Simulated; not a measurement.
# Ni3Se2: relaxation and properties

This session takes Ni3Se2 and sets out to relax cell and atoms, compute bands, density of states and charges and measure the bulk modulus from energies at several volumes.

The COD entry's cell or inner coordinates are ideal or old and differ from later refinements, so a difference from it is no clean test against experiment.

Computed with an electronic-structure code (DFT PBEsol, scalar-relativistic, plane waves, PAW, unless a step's input says otherwise).

### 1 The structure to begin with

The structure is trigonal, space group R32 (No. 155). The conventional cell has a = 6.030 Å, b = 6.030 Å, c = 7.260 Å, α = 90.00°, β = 90.00°, γ = 120.00°. Ni (site symmetry 2) has 4 Se at 2.36 to 2.38 Å and 4 Ni at 2.57 to 2.61 Å in its first shell of neighbours. Se (site symmetry 3) has 6 Ni at 2.36 to 2.38 Å in its first shell of neighbours.

As a file:

```xyz
5
Lattice="3.0151 1.7408 2.4200 -3.0151 1.7408 2.4200 0.0000 -3.4815 2.4200" Properties=species:S:1:pos:R:3 pbc="T T T"
Ni    0.7538   -1.3056    3.6301
Ni    0.7538    1.3056    3.6301
Ni   -1.5075    0.0000    3.6301
Se    0.0000    0.0000    1.8150
Se    0.0000    0.0000    5.4451
```

The structure comes from the Crystallography Open Database.

### 2 Quick check of gap, pressure and forces

The input, input.yaml:

```yaml
crystal:
  lattice:
    - [3.015090797, 1.7407634833, 2.4200351199]
    - [-3.015090797, 1.7407634833, 2.4200351199]
    - [0.0, -3.4815269665, 2.4200351199]
  atoms:
    - { symbol: Ni, position: [0.5, 0.25, 0.75], spin: 2.0 }
    - { symbol: Ni, position: [0.75, 0.5, 0.25], spin: 2.0 }
    - { symbol: Ni, position: [0.25, 0.75, 0.5], spin: 2.0 }
    - { symbol: Se, position: [0.25, 0.25, 0.25] }
    - { symbol: Se, position: [0.75, 0.75, 0.75] }
basis:
  ecutwfc: 420
kpoints:
  mp_grid: { grid: [6, 6, 6] }
hamiltonian:
  xc: pbesol
scf:
  occupations: { method: gaussian, width: 0.1 }
  lower_state_search: "off"
output:
  forces: true
  stress: true
  eigenvalues: true
  populations: true
magnetization:
  spin_polarized: true
```

Run with:

```bash
> dft run input.yaml --threads 1 --pin off --max-ram 2560MiB --backend cpu --events-out ev --progress --plain --runs-dir out
```

Log, cut to the lines that bear on the results:

```text
[...]
SCF converged after 15 iterations
Magnetization: 0.0000 μB (43.0000 up, 43.0000 down)
Absolute magnetization: 0.0000 μB (∫|ρ↑−ρ↓|, with the PAW one-centre terms)
Spin contamination: 0.0000 ħ² per cell (⟨S²⟩ above its minimum at these occupations)
Per-site moments (μB) at R_I (Å): [(9.343907110312855e-7, 0.9732739502482407), (9.343907106369064e-7, 0.9732739502482406), (9.343907108281791e-7, 0.9732739502482409), (-5.0382866077964604e-8, 0.9732739502482406), (-5.038286624639562e-8, 0.9732739502482409)]
Free energy (F): -28264.788798 eV
[...]
E sigma→0 (E₀):  -28264.785332 eV
Entropy (-TS):   -0.006931 eV (-1.386 meV/atom)
Fermi energy:    13.633069 eV
[...]
  atom   2  Ni     0.01706504     0.02955751    -0.00000000
  atom   3  Ni    -0.03413007     0.00000000     0.00000000
  atom   4  Se     0.00000000    -0.00000000    -0.28639252
  atom   5  Se    -0.00000000     0.00000000     0.28639252
[...]
--- Stress (GPa, compression-positive) ---
       -5.098432      -0.000000      -0.000000
       -0.000000      -5.098432       0.000000
       -0.000000       0.000000      -3.776028
  P = ⅓ Tr σ = -4.6576 GPa (-46.576 kbar)
--- Band table (eV; the first three rows and the last of 64) ---
[...]
--- Löwdin populations: 5 sites ---
  site symbol       q [e]    m [muB]
     0     Ni     17.5596     0.0000
     1     Ni     17.5596     0.0000
     2     Ni     17.5596     0.0000
     3     Se     16.2683    -0.0000
     4     Se     16.2683    -0.0000
  spilling = 0.009126 (of n_electrons = 86.000000)
```

Wall time 51 s (1 thread of Arm Neoverse V2, shared host); peak memory 0.44 GiB.

Per atom:

| atom | Löwdin electrons |
| --- | --- |
| Ni1 | 17.56 |
| Ni2 | 17.56 |
| Ni3 | 17.56 |
| Se4 | 16.27 |
| Se5 | 16.27 |

The Löwdin counts miss 0.79 of the 86 electrons, which the atomic orbitals do not span, so they are no charges.

From the probe: pressure -4.7 GPa, largest force 0.29 eV/Å, gap on this mesh none (metal). By this gap the next run takes a mesh of 12×12×12.

(Continued in part 2 of 4.)
